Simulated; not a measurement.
# CH7ClOSi2: a spread of methods and bases, part 2 of 2

Gaussian basis; the settings change from run to run. The steps go on from the part before.

## 7. RPA/STO-3G

This run has high accuracy.

The input, in.yaml:

```yaml
crystal:
  periodic: [false, false, false]
  atoms:
    - {symbol: C, position_ang: [-1.520926, -0.736321, -0.868351]}
    - {symbol: Si, position_ang: [-0.183091, -1.056376, 0.402119]}
    - {symbol: Si, position_ang: [1.108103, 0.868116, 0.695924]}
    - {symbol: O, position_ang: [1.780083, 1.233346, -0.757578]}
    - {symbol: Cl, position_ang: [-0.149347, 2.404416, 1.297576]}
    - {symbol: H, position_ang: [-2.148997, -1.619672, -1.001673]}
    - {symbol: H, position_ang: [-2.155339, 0.094117, -0.551811]}
    - {symbol: H, position_ang: [-1.077177, -0.478721, -1.832090]}
    - {symbol: H, position_ang: [0.706522, -2.175565, -0.017350]}
    - {symbol: H, position_ang: [-0.766936, -1.406175, 1.727082]}
    - {symbol: H, position_ang: [2.148646, 0.804417, 1.756680]}
    - {symbol: H, position_ang: [2.335558, 2.013216, -0.816629]}
basis:
  gaussian: {orbitals: STO-3G}
hamiltonian: {xc: {name: HF}}
correlation: {method: rpa}
accuracy: high
```

Launch:

```bash
$ dft run in.yaml --threads 4 --pin off --events-out ev --progress --plain --max-ram 10444MiB
```

The log of the run:

```text
Functional definition: HF
  name "HF"
  cite "Fock, Z. Phys. 61, 126 (1930) doi:10.1007/BF01340294"
  parent pbe
  exchange = exact_x
  correlation = 0
923 factors; integrals over basis functions are off by at most 1.7e-8 eV
mean field evaluation 1: about -31051.5787 eV, gradient 2.4e1 eV
mean field evaluation 2: about -31051.6856 eV, gradient 2.4e1 eV
mean field evaluation 4: about -31054.0055 eV, gradient 1.4e0 eV
mean field evaluation 8: about -31054.0142 eV, gradient 1.6e-5 eV
mean field -31054.01424306 eV, -1141.2139742657 hartree, gradient 9.7e-9 eV, S^2 0.000000; 0 other end points of the search recorded, 0 dependent functions left out
17 core orbitals not correlated: weight in the atoms' cores, before any rotation towards them, 1.000 or more for the frozen orbitals, at most 0.000 for the correlated occupied ones
reference -31054.01424306 eV, -1141.2139742657 hartree; 16, 16 occupied and 11, 11 virtual orbitals, 923 factors
Total energy: -31060.15875726 eV, -1141.4397809976 hartree
```

It took 0.3 s on 4 threads of Arm Neoverse V2, shared host.

## 8. PBE0/cc-pVTZ-DK

This run has atoms shaken by 0.15 Å.

The input, in.yaml:

```yaml
crystal:
  periodic: [false, false, false]
  atoms:
    - {symbol: C, position_ang: [-1.533385, -0.695418, -0.804517]}
    - {symbol: Si, position_ang: [0.163002, -1.072213, 0.370721]}
    - {symbol: Si, position_ang: [1.152443, 0.837852, 0.441301]}
    - {symbol: O, position_ang: [1.850376, 1.158624, -0.642554]}
    - {symbol: Cl, position_ang: [-0.469692, 2.401495, 1.409267]}
    - {symbol: H, position_ang: [-2.085215, -1.499106, -1.180946]}
    - {symbol: H, position_ang: [-2.151323, 0.227041, -0.350550]}
    - {symbol: H, position_ang: [-1.323181, -0.384196, -2.292224]}
    - {symbol: H, position_ang: [0.879832, -1.890287, 0.146824]}
    - {symbol: H, position_ang: [-0.868025, -1.296341, 1.574954]}
    - {symbol: H, position_ang: [2.341311, 0.998916, 1.731885]}
    - {symbol: H, position_ang: [2.323074, 2.297113, -0.688977]}
basis:
  gaussian: {orbitals: cc-pVTZ-DK}
hamiltonian: {xc: {name: PBE0}}
output: {forces: true}
```

Same command.

The log of the run:

```text
Functional definition: PBE0
  name "PBE0"
  cite "Adamo & Barone, J. Chem. Phys. 110, 6158 (1999) doi:10.1063/1.478522"
  cite "Perdew, Burke & Ernzerhof, Phys. Rev. Lett. 77, 3865 (1996) doi:10.1103/PhysRevLett.77.3865"
  parent pbe
  parameter a = 0.25
  parameter kappa = 0.804
  parameter beta = 0.06672455060314922
  exchange = (1 - a)*pbe_x(kappa = kappa, mu = beta*pi^2/3) + a*exact_x
  correlation = pbe_c(beta = beta)
1637 factors; their error is unknown
mean field evaluation 1: about -31520.4762 eV, gradient 7.0e1 eV
mean field evaluation 2: about -31505.7695 eV, gradient 1.1e2 eV
mean field evaluation 4: about -31529.7793 eV, gradient 6.6e0 eV
mean field evaluation 8: about -31529.8844 eV, gradient 1.4e-1 eV
mean field evaluation 16: about -31530.0134 eV, gradient 4.2e-4 eV
mean field -31530.01344642 eV, -1158.7066223453 hartree, gradient 5.6e-5 eV, S^2 0.000000; 0 other end points of the search recorded, 0 dependent functions left out
the calculation of the forces begins
reference -31530.01348268 eV, -1158.7066236778 hartree; 33, 33 occupied and 227, 227 virtual orbitals, 1637 factors
Total energy: -31530.01348268 eV, -1158.7066236778 hartree
Relativity: scalar
Atom 0 at    -1.533385    -0.695418    -0.804517 Å, force     2.049262     3.483573    -2.921461 eV/Å
Atom 1 at     0.163002    -1.072213     0.370721 Å, force   -15.709974    10.350044     2.987198 eV/Å
Atom 2 at     1.152443     0.837852     0.441301 Å, force   -10.555197    -2.384823    23.988578 eV/Å
Atom 3 at     1.850376     1.158624    -0.642554 Å, force    14.371035    12.384749   -20.860254 eV/Å
Atom 4 at    -0.469692     2.401495     1.409267 Å, force     1.621071    -1.547696    -1.335125 eV/Å
Atom 5 at    -2.085215    -1.499106    -1.180946 Å, force    -1.215670    -1.599274     0.611972 eV/Å
Atom 6 at    -2.151323     0.227041    -0.350550 Å, force     1.455772    -2.319581    -1.132442 eV/Å
Atom 7 at    -1.323181    -0.384196    -2.292224 Å, force    -0.022659    -0.169734     4.257069 eV/Å
Atom 8 at     0.879832    -1.890287     0.146824 Å, force    10.301054   -12.318845    -3.478349 eV/Å
Atom 9 at    -0.868025    -1.296341     1.574954 Å, force     1.652401     0.073411    -0.623685 eV/Å
Atom 10 at     2.341311     0.998916     1.731885 Å, force    -1.891205    -0.335869    -1.412290 eV/Å
Atom 11 at     2.323074     2.297113    -0.688977 Å, force    -2.055890    -5.615955    -0.081211 eV/Å
Dipole moment:     0.576168    -0.272176    -0.574024 e Å
```

Run time: 6 s. Hardware: 4 threads of Arm Neoverse V2, shared host; peak memory 0.86 GiB.

Largest force 28.197 eV/Å, dipole 4.12 D.

## 9. B3LYP/cc-pVTZ-DK

Set apart from the defaults: charge -1, multiplicity 2, D4 dispersion, high accuracy, the search for lower states set to full.

The input, in.yaml:

```yaml
crystal:
  periodic: [false, false, false]
  atoms:
    - {symbol: C, position_ang: [-1.520926, -0.736321, -0.868351]}
    - {symbol: Si, position_ang: [-0.183091, -1.056376, 0.402119]}
    - {symbol: Si, position_ang: [1.108103, 0.868116, 0.695924]}
    - {symbol: O, position_ang: [1.780083, 1.233346, -0.757578]}
    - {symbol: Cl, position_ang: [-0.149347, 2.404416, 1.297576]}
    - {symbol: H, position_ang: [-2.148997, -1.619672, -1.001673]}
    - {symbol: H, position_ang: [-2.155339, 0.094117, -0.551811]}
    - {symbol: H, position_ang: [-1.077177, -0.478721, -1.832090]}
    - {symbol: H, position_ang: [0.706522, -2.175565, -0.017350]}
    - {symbol: H, position_ang: [-0.766936, -1.406175, 1.727082]}
    - {symbol: H, position_ang: [2.148646, 0.804417, 1.756680]}
    - {symbol: H, position_ang: [2.335558, 2.013216, -0.816629]}
basis:
  gaussian: {orbitals: cc-pVTZ-DK}
total_charge: -1
magnetization: {spin_polarized: true, initial_magnetization: 1}
hamiltonian: {xc: {name: B3LYP}, dispersion: d4}
accuracy: high
scf: {lower_state_search: full}
```

Launched as before.

The log of the run:

```text
Functional definition: B3LYP
  name "B3LYP"
  cite "Stephens, Devlin, Chabalowski & Frisch, J. Phys. Chem. 98, 11623 (1994) doi:10.1021/j100096a001"
  cite "Becke, Phys. Rev. A 38, 3098 (1988) doi:10.1103/PhysRevA.38.3098"
  cite "Lee, Yang & Parr, Phys. Rev. B 37, 785 (1988) doi:10.1103/PhysRevB.37.785"
  cite "Vosko, Wilk & Nusair, Can. J. Phys. 58, 1200 (1980) doi:10.1139/p80-159"
  parameter a0 = 0.2
  parameter ax = 0.72
  parameter ac = 0.81
  exchange = (1 - a0 - ax)*slater_x + ax*b88_x + a0*exact_x
  correlation = (1 - ac)*vwn_rpa_c + ac*lyp_c
4612 factors; integrals over basis functions are off by at most 2.0e-8 eV
mean field evaluation 1: about -31548.2883 eV, gradient 4.0e1 eV
mean field evaluation 2: about -31548.4263 eV, gradient 4.0e1 eV
mean field evaluation 4: about -31555.2227 eV, gradient 6.5e0 eV
mean field evaluation 8: about -31555.4327 eV, gradient 1.3e0 eV
mean field evaluation 16: about -31555.4433 eV, gradient 7.8e-3 eV
mean field evaluation 32: about -31555.4434 eV, gradient 1.8e-6 eV
mean field evaluation 64: about -31547.7581 eV, gradient 3.9e1 eV
mean field evaluation 96: about -31555.4433 eV, gradient 1.8e-2 eV
mean field evaluation 128: about -31552.0740 eV, gradient 2.7e1 eV
mean field evaluation 160: about -31555.4434 eV, gradient 7.6e-7 eV
mean field evaluation 192: about -31555.4434 eV, gradient 4.3e-4 eV
mean field -31555.44335318 eV, -1159.6411541818 hartree, gradient 7.0e-8 eV, S^2 0.751366; 10 other end points of the search recorded, 0 dependent functions left out
reference -31555.44340394 eV, -1159.6411560469 hartree; 34, 33 occupied and 226, 227 virtual orbitals, 4612 factors
Total energy: -31556.00115412 eV, -1159.6616529882 hartree
Relativity: scalar
```

It took 2 min on 4 threads of Arm Neoverse V2, shared host; peak memory 2.4 GiB.

⟨S²⟩ 0.751.

## 10. CAM-B3LYP/6-31G

Options: multiplicity 3, D3(BJ) dispersion, high accuracy.

Changes to in.yaml since step 9:

```diff
@@ -16,7 +16,5 @@
 basis:
-  gaussian: {orbitals: cc-pVTZ-DK}
-total_charge: -1
-magnetization: {spin_polarized: true, initial_magnetization: 1}
-hamiltonian: {xc: {name: B3LYP}, dispersion: d4}
+  gaussian: {orbitals: 6-31G}
+magnetization: {spin_polarized: true, initial_magnetization: 2}
+hamiltonian: {xc: {name: CAM-B3LYP}, dispersion: d3bj}
 accuracy: high
-scf: {lower_state_search: full}
```

Same command.

The log of the run:

```text
Functional definition: CAM-B3LYP
  name "CAM-B3LYP"
  cite "Yanai, Tew & Handy, Chem. Phys. Lett. 393, 51 (2004) doi:10.1016/j.cplett.2004.06.011"
  cite "Iikura, Tsuneda, Yanai & Hirao, J. Chem. Phys. 115, 3540 (2001) doi:10.1063/1.1383587"
  cite "Becke, Phys. Rev. A 38, 3098 (1988) doi:10.1103/PhysRevA.38.3098"
  cite "Lee, Yang & Parr, Phys. Rev. B 37, 785 (1988) doi:10.1103/PhysRevB.37.785"
  cite "Vosko, Wilk & Nusair, Can. J. Phys. 58, 1200 (1980) doi:10.1139/p80-159"
  parameter alpha = 0.19
  parameter beta = 0.46
  parameter omega = 0.33/bohr
  parameter ac = 0.81
  # Exact exchange under (alpha + beta erf(omega r))/r, Becke's under what is left of 1/r.
  exchange = (1 - alpha - beta)*b88_x + beta*b88_x_sr(omega) + alpha*exact_x + beta*exact_x_lr(omega)
  correlation = (1 - ac)*vwn5_c + ac*lyp_c
1772 factors; integrals over basis functions are off by at most 4.2e-9 eV
529 factors; integrals over basis functions are off by at most 1.8e-9 eV
mean field evaluation 1: about -31458.4385 eV, gradient 4.1e1 eV
mean field evaluation 2: about -31443.0554 eV, gradient 7.2e1 eV
mean field evaluation 4: about -31465.4428 eV, gradient 2.8e0 eV
mean field evaluation 8: about -31465.6957 eV, gradient 2.9e-1 eV
mean field evaluation 16: about -31465.7153 eV, gradient 5.7e-2 eV
mean field evaluation 32: about -31465.8357 eV, gradient 2.0e-5 eV
mean field -31465.83570077 eV, -1156.3481336938 hartree, gradient 2.7e-8 eV, S^2 2.003590; 6 other end points of the search recorded, 0 dependent functions left out
reference -31465.83572346 eV, -1156.3481345278 hartree; 34, 32 occupied and 37, 39 virtual orbitals, 1772 factors
Total energy: -31466.10889530 eV, -1156.3581734076 hartree
```

Wall time 12 s (4 threads of Arm Neoverse V2, shared host).

⟨S²⟩ 2.004.

## 11. The runs in one table

| level | charge | multiplicity | geometry | functions | energy (eV) | time |
| --- | --- | --- | --- | --- | --- | --- |
| B3LYP/def2-SVP | 0 | 1 | relaxed | 117 | -31469.456 | 2.5 s |
| PBE/aug-cc-pVTZ | -1 | 2 | shaken | 403 | -31463.996 | 58 s |
| SPW92/6-31G | 0 | 1 | shaken | 71 | -31343.709 | 0.8 s |
| BLYP/def2-SVPD | 0 | 3 | relaxed | 174 | -31460.863 | 27 s |
| r2SCANh/aug-pcseg-2 | 0 | 1 | shaken | 403 | -31476.385 | 23 s |
| RPA/STO-3G | 0 | 1 | relaxed | 44 | -31060.159 | 0.3 s |
| PBE0/cc-pVTZ-DK | 0 | 1 | shaken | 260 | -31530.013 | 6 s |
| B3LYP/cc-pVTZ-DK | -1 | 2 | relaxed | 260 | -31556.001 | 2 min |
| CAM-B3LYP/6-31G | 0 | 3 | relaxed | 71 | -31466.109 | 12 s |

## 12. Outcome

The summary covers parts 1 to 2.

```
                                         quantity                    value
                                             runs                        9
                                         quickest        RPA/STO-3G, 0.3 s
                                          slowest  B3LYP/cc-pVTZ-DK, 2 min
spread of total energies, same state and geometry                 409.3 eV
```

What this shows: Run time spans a factor of 402, from RPA/STO-3G to B3LYP/cc-pVTZ-DK. The jobs differ in tasks and options as well as level. Total energies at one charge and spin differ by 409 eV between levels, so only differences within one level mean anything.
